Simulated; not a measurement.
**Sn: how the settings move a relaxation**

How sensitive is a relaxation of Sn to its settings? A reference run comes first, then two runs with altered input.

Program: an electronic-structure code. Level of theory: reference: DFT, PBEsol, PAW with the program's default frozen-core files, scalar-relativistic; relaxation of cell and atoms. These are calculated values, not measurements.

### 1 The starting structure

It takes space group Fd-3m (No. 227, cubic). Conventional cell: a = 6.541 Å, b = 6.541 Å, c = 6.541 Å, α = 90.00°, β = 90.00°, γ = 90.00°. Around Sn (site symmetry -43m) lie 4 Sn at 2.83 Å.

Coordinates:

```cif
data_structure
_symmetry_space_group_name_H-M 'P 1'
_symmetry_Int_Tables_number 1
_cell_length_a 4.6250
_cell_length_b 4.6250
_cell_length_c 4.6250
_cell_angle_alpha 60.000
_cell_angle_beta 60.000
_cell_angle_gamma 60.000
_cell_volume 69.96
loop_
_atom_site_label
_atom_site_type_symbol
_atom_site_fract_x
_atom_site_fract_y
_atom_site_fract_z
_atom_site_occupancy
Sn1 Sn 0.50000 0.50000 0.50000 1
Sn2 Sn 0.75000 0.75000 0.75000 1
```

### 2 The reference run

The input, input.yaml:

```yaml
crystal:
  lattice:
    - [0.0, 3.27038945088, 3.27038945088]
    - [3.27038945088, 0.0, 3.27038945088]
    - [3.27038945088, 3.27038945088, 0.0]
  atoms:
    - { symbol: Sn, position: [0.5, 0.5, 0.5] }
    - { symbol: Sn, position: [0.75, 0.75, 0.75] }
kpoints:
  mp_grid: { grid: [14, 14, 14] }
scf:
  occupations: { method: fermi_dirac, width: 0.1 }
hamiltonian:
  xc: pbesol
  pseudopotentials: { kind: paw }
relax:
  f_tol: 0.002
  max_steps: 80
  cell: { p_target: 5 }
output:
  forces: true
  stress: true
```

Started as:

```sh
dft run input.yaml --threads 1 --pin off --max-ram 2048MiB --backend cpu --events-out ev --progress --plain --runs-dir out
```

The main lines of its log:

```text
[...]
Basis set: ecut = 420 eV, 1363 PW (Γ), exchange–correlation on 64×64×64 points (8 copies of the dense FFT grid, shifted against one another)
[...]
k-points: 104 of 2744
[...]
SCF iter   1: F=—  HF=-11899.513053 eV  |F-HF|=—  |Δ(HF+E_count)|=         —  Δρ=2.52e-3  dr2=4.86e-3  ethr=1.77e-3  ⟨swp⟩=5.9  Hψ=9854  notcnv=0
preconditioner: auto → Kerker (q_TF=auto, 2.342 Å⁻¹)  [metal: Δε(μ)=0.064 eV  Ē_g=19.922 eV  σ=0.100 eV  W_gap=0.16  n_scr=14 (ndim 8)  ℏωp=23.5 eV  f_vac=0.099  D(μ)=0.14/eV (n_scr^D=0)]
SCF iter   2: F=—  HF=-11899.510317 eV  |F-HF|=—  |Δ(HF+E_count)|=   2.74e-3  Δρ=1.51e-3  dr2=2.36e-3  ethr=1.74e-5  ⟨swp⟩=1.3  Hψ=2880  notcnv=0
[...]
relax step   1: F+E_penalty+E_count = -11899.51024283 eV  Δ(F+E_penalty+E_count) = +0.000e0 eV  max|allowed force component| = 6.939e-18 eV/Å  Δτ_max = 0.0000 Å  P = +0.000 GPa  Ω = 69.957 Å³  (7 SCF iters, dr2 threshold 1.00e-7 eV, accepted)
[...]
Basis set: ecut = 420 eV, 1243 PW (Γ), exchange–correlation on 64×64×64 points (8 copies of the dense FFT grid, shifted against one another)
[...]
relax step   2: F+E_penalty+E_count = -11899.27963816 eV  Δ(F+E_penalty+E_count) = +2.306e-1 eV  max|allowed force component| = 3.845e-17 eV/Å  Δτ_max = 0.0000 Å  P = +8.882 GPa  Ω = 60.270 Å³  energy of the carried Pulay correction = +1.689e-3 eV  (6 SCF iter
[...]
relax step   3: F+E_penalty+E_count = -11899.43736296 eV  Δ(F+E_penalty+E_count) = -1.577e-1 eV  max|allowed force component| = 2.183e-17 eV/Å  Δτ_max = 0.0000 Å  P = +4.438 GPa  Ω = 64.152 Å³  energy of the carried Pulay correction = +9.828e-4 eV  (5 SCF iter
[...]
relax step   4: F+E_penalty+E_count = -11899.42096845 eV  Δ(F+E_penalty+E_count) = +1.639e-2 eV  max|allowed force component| = 3.238e-17 eV/Å  Δτ_max = 0.0000 Å  P = +4.994 GPa  Ω = 63.591 Å³  energy of the carried Pulay correction = +1.082e-3 eV  (5 SCF iter
Basis set: ecut = 420 eV, 1243 PW (Γ), exchange–correlation on 60×60×60 points (8 copies of the dense FFT grid, shifted against one another)
[...]
SCF iter   5: F=—  HF=-11899.419919 eV  |F-HF|=—  |Δ(HF+E_count)|=  2.71e-10  Δρ=1.57e-7  dr2=2.01e-11  ethr=1.00e-12  ⟨swp⟩=6.7  Hψ=8692  notcnv=0
SCF iter   6: F=-11899.419919 eV  HF=-11899.419919 eV  |F-HF|=7.28e-12  |Δ(HF+E_count)|=  3.27e-11  Δρ=5.12e-8  dr2=4.04e-12  ethr=1.00e-12  ⟨swp⟩=5.9  Hψ=7294  notcnv=0
[...]
relax step   5: F+E_penalty+E_count = -11899.41991945 eV  Δ(F+E_penalty+E_count) = +1.049e-3 eV  max|allowed force component| = 2.429e-17 eV/Å  Δτ_max = 0.0000 Å  P = +4.989 GPa  Ω = 63.591 Å³  stress off target by 1.06e-2 GPa  SCF on the basis re-selected at 
[...]
SCF converged after 6 iterations
Free energy (F): -11899.419919 eV
[...]
E sigma→0 (E₀):  -11899.418218 eV
[...]
Fermi energy:    8.716732 eV
[...]
  P = ⅓ Tr σ = 4.9894 GPa (49.894 kbar)
--- Relaxed structure (4 steps of the walk, 4 accepted, 1 SCFs on fresh bases) ---
[...]
```

It took 42 s on 1 thread of Intel Xeon Platinum 8375C at 2.90GHz (Ice Lake), shared host; peak memory 0.45 GiB.

### 3 Changing settings: occupations.method gaussian, occupations.width 0.01

input.yaml: that of step 2 with these lines changed.

```diff
@@ -11,3 +11,3 @@
 scf:
-  occupations: { method: fermi_dirac, width: 0.1 }
+  occupations: { method: gaussian, width: 0.01 }
 hamiltonian:
@@ -22 +22,5 @@
   stress: true
+  write_density: true
+  write_potential: true
+  elf: true
+  volumetric_format: npy
```

Started as:

```sh
dft run input.yaml --threads 1 --pin off --max-ram 2048MiB --backend cpu --events-out ev --progress --plain --runs-dir out
```

What it wrote:

```text
Engine: dft
Pseudopotentials: kind: paw
Pseudopotential: Sn, paw, valence charge 14, recommended cutoff 420 eV (normal), Sn.paw
Functional definition: PBEsol
  exchange = pbesol_x
  correlation = pbesol_c
Crystal: 2 atoms, lattice volume = 69.957 Å³
Basis set: ecut = 420 eV, 1363 PW (Γ), exchange–correlation on 64×64×64 points (8 copies of the dense FFT grid, shifted against one another)
Bands: 18, of which v1, the nominal top of the filled ones, is band 14 counted from 1 (13 counted from 0)
Symmetry: 48 space group operations
Space group: Fd-3m (ITA 227), of the structure as read, at distance tolerance 4.1e-5 Å
k-points: 104 of 2744
Non-local potential: Sn, projectors of the file, l = 0: 2, l = 1: 2, l = 2: 2, l = 3: 2
PAW form: soft (Blöchl's): semilocal exchange-correlation on the pseudo side does not see the compensation charge
PAW frozen core: Sn, regenerated for the run's functional, and the local potential with it (the file was generated under x = pbe(κ = 0.804, μ = 0.2195149727645171), c = pbe(β = 0.06672455060314922))
PAW one-centre angular grid: Sn, 590 points (default); XC on 64 Gauss nodes
Initial density: superposition of atomic densities (neutral atoms: chi_scale 0, normalization atom), corrected by the library's trained network
Initial wavefunctions: pseudopotential atomic-orbital guess
Functional: x = pbesol(κ = 0.804, μ = 0.12345679012345678), c = pbesol(β = 0.046)
SCF iter   1: F=—  HF=-11899.510324 eV  |F-HF|=—  |Δ(HF+E_count)|=         —  Δρ=2.49e-3  dr2=4.76e-3  ethr=1.77e-3  ⟨swp⟩=6.1  Hψ=10187  notcnv=0
preconditioner: auto → none  [insulator: Δε(μ)=0.040 eV  Ē_g=19.923 eV  σ=0.010 eV  W_gap=0.60  n_scr=14 (ndim 8)  ℏωp=23.5 eV  f_vac=0.099  D(μ)=1.07/eV (n_scr^D=0)  ε∞_Penn≈2.4]
SCF iter   2: F=—  HF=-11899.507245 eV  |F-HF|=—  |Δ(HF+E_count)|=   3.08e-3  Δρ=8.25e-4  dr2=4.25e-4  ethr=1.70e-5  ⟨swp⟩=3.9  Hψ=4949  notcnv=0  defer=1
SCF iter   3: F=—  HF=-11899.507465 eV  |F-HF|=—  |Δ(HF+E_count)|=   2.21e-4  Δρ=1.95e-4  dr2=2.48e-5  ethr=1.52e-6  ⟨swp⟩=2.0  Hψ=3743  notcnv=0  defer=1
SCF iter   4: F=—  HF=-11899.507502 eV  |F-HF|=—  |Δ(HF+E_count)|=   3.69e-5  Δρ=1.20e-4  dr2=7.33e-6  ethr=8.84e-8  ⟨swp⟩=2.0  Hψ=3633  notcnv=0  defer=1
SCF iter   5: F=—  HF=-11899.507498 eV  |F-HF|=—  |Δ(HF+E_count)|=   3.91e-6  Δρ=3.67e-5  dr2=6.97e-7  ethr=2.62e-8  ⟨swp⟩=2.0  Hψ=2964  notcnv=0  defer=1
SCF iter   6: F=-11899.507498 eV  HF=-11899.507498 eV  |F-HF|=5.92e-9  |Δ(HF+E_count)|=   3.66e-7  Δρ=3.10e-6  dr2=6.22e-9  ethr=3.57e-10  ⟨swp⟩=9.6  Hψ=11863  notcnv=0
SCF 1 converged in 6 iterations: F = -11899.507498 eV  dr2 = 6.22e-9
relax step   1: F+E_penalty+E_count = -11899.50749793 eV  Δ(F+E_penalty+E_count) = +0.000e0 eV  max|allowed force component| = 4.626e-18 eV/Å  Δτ_max = 0.0000 Å  P = -0.021 GPa  Ω = 69.957 Å³  (6 SCF iters, dr2 threshold 1.00e-7 eV, accepted)
Crystal: 2 atoms, lattice volume = 60.231 Å³
Basis set: ecut = 420 eV, 1243 PW (Γ), exchange–correlation on 64×64×64 points (8 copies of the dense FFT grid, shifted against one another)
Initial density: handed on by an earlier stage of this run
Initial wavefunctions: those handed on with the density
iter 1 solved again at ethr=5.11e-5 eV; its pass at ethr=3.10e-3 eV (dr2=1.43e-2 eV) is discarded
SCF iter   1: F=—  HF=-11899.276753 eV  |F-HF|=—  |Δ(HF+E_count)|=         —  Δρ=4.78e-3  dr2=1.44e-2  ethr=5.11e-5  ⟨swp⟩=1.4  Hψ=13157  notcnv=0
preconditioner: auto → none  [insulator: Δε(μ)=0.121 eV  Ē_g=20.581 eV  σ=0.010 eV  W_gap=1.00  n_scr=14 (ndim 8)  ℏωp=25.3 eV  f_vac=0.022  D(μ)=0.00/eV (n_scr^D=0)  ε∞_Penn≈2.5]
SCF iter   2: F=—  HF=-11899.276065 eV  |F-HF|=—  |Δ(HF+E_count)|=   6.88e-4  Δρ=2.29e-3  dr2=2.80e-3  ethr=5.11e-5  ⟨swp⟩=2.0  Hψ=2288  notcnv=0
SCF iter   3: F=—  HF=-11899.276472 eV  |F-HF|=—  |Δ(HF+E_count)|=   4.06e-4  Δρ=2.24e-4  dr2=1.46e-5  ethr=9.99e-6  ⟨swp⟩=2.0  Hψ=2704  notcnv=0
SCF iter   4: F=—  HF=-11899.276487 eV  |F-HF|=—  |Δ(HF+E_count)|=   1.50e-5  Δρ=1.13e-5  dr2=6.14e-8  ethr=7.14e-10  ⟨swp⟩=8.1  Hψ=13115  notcnv=0
SCF iter   5: F=-11899.276487 eV  HF=-11899.276487 eV  |F-HF|=1.41e-8  |Δ(HF+E_count)|=   1.98e-8  Δρ=5.20e-6  dr2=1.42e-8  ethr=2.19e-10  ⟨swp⟩=6.5  Hψ=11700  notcnv=0
SCF 2 converged in 5 iterations: F = -11899.276487 eV  dr2 = 1.42e-8
relax step   2: F+E_penalty+E_count = -11899.27648664 eV  Δ(F+E_penalty+E_count) = +2.310e-1 eV  max|allowed force component| = 1.879e-17 eV/Å  Δτ_max = 0.0000 Å  P = +8.910 GPa  Ω = 60.231 Å³  energy of the carried Pulay correction = +1.696e-3 eV  (5 SCF iters, dr2 threshold 2.00e-7 eV, accepted)
Crystal: 2 atoms, lattice volume = 64.135 Å³
iter 1 solved again at ethr=9.82e-6 eV; its pass at ethr=3.10e-3 eV (dr2=2.75e-3 eV) is discarded
SCF iter   1: F=—  HF=-11899.434794 eV  |F-HF|=—  |Δ(HF+E_count)|=         —  Δρ=2.01e-3  dr2=2.76e-3  ethr=9.82e-6  ⟨swp⟩=3.1  Hψ=13159  notcnv=0
preconditioner: auto → none  [insulator: Δε(μ)=0.098 eV  Ē_g=20.328 eV  σ=0.010 eV  W_gap=0.50  n_scr=14 (ndim 8)  ℏωp=24.5 eV  f_vac=0.081  D(μ)=0.17/eV (n_scr^D=0)  ε∞_Penn≈2.5]
SCF iter   2: F=—  HF=-11899.435025 eV  |F-HF|=—  |Δ(HF+E_count)|=   2.31e-4  Δρ=9.89e-4  dr2=6.01e-4  ethr=9.82e-6  ⟨swp⟩=2.0  Hψ=2286  notcnv=0
SCF iter   3: F=—  HF=-11899.435198 eV  |F-HF|=—  |Δ(HF+E_count)|=   1.73e-4  Δρ=8.79e-5  dr2=2.67e-6  ethr=2.15e-6  ⟨swp⟩=2.0  Hψ=2704  notcnv=0
SCF iter   4: F=—  HF=-11899.435199 eV  |F-HF|=—  |Δ(HF+E_count)|=   8.26e-7  Δρ=1.02e-5  dr2=7.08e-8  ethr=7.14e-10  ⟨swp⟩=9.9  Hψ=12427  notcnv=0
SCF iter   5: F=-11899.435199 eV  HF=-11899.435199 eV  |F-HF|=5.05e-9  |Δ(HF+E_count)|=   1.02e-8  Δρ=2.92e-6  dr2=5.24e-9  ethr=2.53e-10  ⟨swp⟩=6.5  Hψ=11596  notcnv=0
SCF 3 converged in 5 iterations: F = -11899.435199 eV  dr2 = 5.24e-9
relax step   3: F+E_penalty+E_count = -11899.43519916 eV  Δ(F+E_penalty+E_count) = -1.587e-1 eV  max|allowed force component| = 4.626e-17 eV/Å  Δτ_max = 0.0000 Å  P = +4.425 GPa  Ω = 64.135 Å³  energy of the carried Pulay correction = +9.854e-4 eV  (5 SCF iters, dr2 threshold 2.00e-7 eV, accepted)
Crystal: 2 atoms, lattice volume = 63.563 Å³
iter 1 solved again at ethr=6.12e-7 eV; its pass at ethr=3.10e-3 eV (dr2=1.71e-4 eV) is discarded
SCF iter   1: F=—  HF=-11899.418493 eV  |F-HF|=—  |Δ(HF+E_count)|=         —  Δρ=2.89e-4  dr2=5.67e-5  ethr=6.12e-7  ⟨swp⟩=3.0  Hψ=12116  notcnv=0
preconditioner: auto → none  [insulator: Δε(μ)=0.118 eV  Ē_g=20.359 eV  σ=0.010 eV  W_gap=0.71  n_scr=14 (ndim 8)  ℏωp=24.6 eV  f_vac=0.059  D(μ)=0.25/eV (n_scr^D=0)  ε∞_Penn≈2.5]
SCF iter   2: F=—  HF=-11899.418493 eV  |F-HF|=—  |Δ(HF+E_count)|=   4.94e-7  Δρ=1.39e-4  dr2=1.14e-5  ethr=2.02e-7  ⟨swp⟩=1.0  Hψ=1872  notcnv=0
SCF iter   3: F=-11899.418495 eV  HF=-11899.418495 eV  |F-HF|=2.75e-8  |Δ(HF+E_count)|=   2.45e-6  Δρ=1.11e-5  dr2=5.50e-8  ethr=7.14e-10  ⟨swp⟩=7.9  Hψ=12417  notcnv=0
SCF 4 converged in 3 iterations: F = -11899.418495 eV  dr2 = 5.50e-8
relax step   4: F+E_penalty+E_count = -11899.41849550 eV  Δ(F+E_penalty+E_count) = +1.670e-2 eV  max|allowed force component| = 3.036e-17 eV/Å  Δτ_max = 0.0000 Å  P = +4.993 GPa  Ω = 63.563 Å³  energy of the carried Pulay correction = +1.087e-3 eV  (3 SCF iters, dr2 threshold 2.00e-7 eV, accepted)
Basis set: ecut = 420 eV, 1243 PW (Γ), exchange–correlation on 60×60×60 points (8 copies of the dense FFT grid, shifted against one another)
Initial wavefunctions: pseudopotential atomic-orbital guess (no wavefunctions were taken with the density)
iter 1 solved again at ethr=3.73e-7 eV; its pass at ethr=3.10e-3 eV (dr2=1.04e-4 eV) is discarded
SCF iter   1: F=—  HF=-11899.417443 eV  |F-HF|=—  |Δ(HF+E_count)|=         —  Δρ=9.28e-5  dr2=9.23e-7  ethr=3.73e-7  ⟨swp⟩=2.7  Hψ=14622  notcnv=0
preconditioner: auto → none  [insulator: Δε(μ)=0.118 eV  Ē_g=20.359 eV  σ=0.010 eV  W_gap=0.71  n_scr=14 (ndim 8)  ℏωp=24.6 eV  f_vac=0.061  D(μ)=0.25/eV (n_scr^D=0)  ε∞_Penn≈2.5]
SCF iter   2: F=—  HF=-11899.417442 eV  |F-HF|=—  |Δ(HF+E_count)|=   4.96e-7  Δρ=4.32e-5  dr2=2.04e-7  ethr=3.30e-9  ⟨swp⟩=2.0  Hψ=3311  notcnv=0
SCF iter   3: F=—  HF=-11899.417442 eV  |F-HF|=—  |Δ(HF+E_count)|=   2.63e-7  Δρ=6.64e-6  dr2=7.18e-9  ethr=7.27e-10  ⟨swp⟩=2.0  Hψ=2290  notcnv=0
SCF iter   4: F=—  HF=-11899.417442 eV  |F-HF|=—  |Δ(HF+E_count)|=   7.36e-9  Δρ=1.01e-6  dr2=2.74e-10  ethr=2.56e-11  ⟨swp⟩=2.0  Hψ=3329  notcnv=0
SCF iter   5: F=-11899.417442 eV  HF=-11899.417442 eV  |F-HF|=9.09e-12  |Δ(HF+E_count)|=  1.15e-10  Δρ=6.86e-8  dr2=1.38e-12  ethr=1.00e-12  ⟨swp⟩=6.2  Hψ=8554  notcnv=0
SCF 5 converged in 5 iterations: F = -11899.417442 eV  dr2 = 1.38e-12
relax step   5: F+E_penalty+E_count = -11899.41744229 eV  Δ(F+E_penalty+E_count) = +1.053e-3 eV  max|allowed force component| = 4.163e-17 eV/Å  Δτ_max = 0.0000 Å  P = +4.988 GPa  Ω = 63.563 Å³  stress off target by 1.17e-2 GPa  SCF on the basis re-selected at this cell (its energy is not comparable with the rows above)  (5 SCF iters)
basis re-selected at this cell: Δ(F+E_penalty+E_count) = +1.053e-3 eV, ΔP = -0.005 GPa vs the last step (what re-selecting the basis moved, of the pressure what is left beyond the Pulay correction that the steps carried, after the strain that the cell walked since its last selection, with what the two solves' SCF thresholds leave and, on support functions, any second-order correction that the steps lacked; it is no measure of the basis error at this ecutwfc). The dense FFT grid was sized anew with the basis: this SCF ran on 30×30×30 points, the steps before it on 32×32×32, so part of this shift can come from that change (see relax.cell in the input reference). This SCF's stress stands 1.17e-2 GPa from its target on what of the cell is left free (relax.cell.stress_tol is 5.00e-2 GPa) and its largest allowed force component is 4.16e-17 eV/Å (relax.f_tol is 2.00e-3 eV/Å): within both
SCF converged after 5 iterations
Free energy (F): -11899.417442 eV
Harris-Foulkes:  -11899.417442 eV  (|F-HF|=9.09e-12)
Internal energy: -11899.417430 eV  (E = F + TS)
E sigma→0 (E₀):  -11899.417436 eV
Entropy (-TS):   -0.000012 eV (-0.006 meV/atom)
Fermi energy:    8.715790 eV
--- Per-component energies (eV) ---
  E_band       = -228.729250
  E_kinetic    = 377.809481
  E_local      = -2214.282783  (includes V_loc(G=0)·N_el)
  E_nonlocal   = -60.061582
  E_hartree    = 1288.651396
  E_xc         = -758.464726
  E_vxc        = -194.181628  (∫ρ·V_xc dr)
  E_paw        = -8133.785335  (= ΣΔE_a)
  E_vpaw       = -715.315521  (= ΣTr[D̂ρ^β])
  E_aug_tail   = -0.000001  (compensation charges beyond the density's cutoff)
  E_ewald      = -2399.853559
  E_core_change = 0.569680  (= ΣΔE_core)
  E_smearing   = -0.000012  (= −TS)
  E_closure    = 0.000000  (closes the sum)
  Σ components = -11899.417442   (vs F -11899.417442, Δ=0.00e0)
--- Forces (eV/Å), atoms counted from 1 ---
  atom   1  Sn     0.00000000    -0.00000000    -0.00000000
  atom   2  Sn    -0.00000000     0.00000000     0.00000000
  max |Σ_I F_I| component: 9.25e-18 eV/Å
--- Stress (GPa, compression-positive) ---
        4.988256      -0.000000      -0.000000
       -0.000000       4.988256      -0.000000
       -0.000000      -0.000000       4.988256
  P = ⅓ Tr σ = 4.9883 GPa (49.883 kbar)
--- Band table (eV; the first three rows and the last of 104) ---
  k-point 0: bands = ["-13.1588", "-13.1588", "-13.1588", "-13.0869", "-13.0869", "-12.7110", "-12.7110", "-12.7110", "-12.6917", "-12.6917", "-2.5070", "8.4518", "8.7197", "8.7197", "8.7197", "10.7856", "10.7856", "10.7856"]
  k-point 1: bands = ["-13.1641", "-13.1641", "-13.1573", "-13.0797", "-13.0797", "-12.7219", "-12.7219", "-12.7129", "-12.6819", "-12.6819", "-2.4536", "7.4513", "8.5983", "8.5983", "9.3141", "10.9380", "10.9380", "11.0414"]
  k-point 2: bands = ["-13.1750", "-13.1750", "-13.1531", "-13.0636", "-13.0636", "-12.7385", "-12.7385", "-12.7186", "-12.6684", "-12.6684", "-2.2945", "6.2414", "8.3250", "8.3250", "9.3890", "11.2802", "11.2802", "11.8344"]
  k-point 103: bands = ["-13.2415", "-13.2415", "-12.9937", "-12.9937", "-12.8977", "-12.8977", "-12.8421", "-12.8421", "-12.5938", "-12.5938", "0.9113", "0.9113", "5.2798", "5.2798", "11.7249", "11.7249", "13.1842", "13.1842"]
--- Relaxed structure (4 steps of the walk, 4 accepted, 1 SCFs on fresh bases) ---
  F+E_penalty+E_count = -11899.41744229 eV   max|allowed force component| = 4.163e-17 eV/Å   (the final SCF, on the basis selected at the relaxed cell)
  cell:  # Å, volume = 63.5626 Å³
    - [9.808591107447501e-34, 3.1675525432341947, 3.1675525432341947]
    - [3.1675525432341947, -2.2419636888864088e-33, 3.1675525432341947]
    - [3.1675525432341947, 3.1675525432341947, -1.0572896968258351e-33]
  atoms:
    - { symbol: Sn, position: [0.5, 0.5, 0.5] }
    - { symbol: Sn, position: [0.7500000000000001, 0.7500000000000001, 0.7500000000000001] }
```

Wall time 28 s (1 thread of Intel Xeon Platinum 8375C at 2.90GHz (Ice Lake), shared host); peak memory 0.46 GiB.

Changing the smearing leaves the energy as it was (+0.4 meV/atom).

(Part 1 of 2 ends here.)
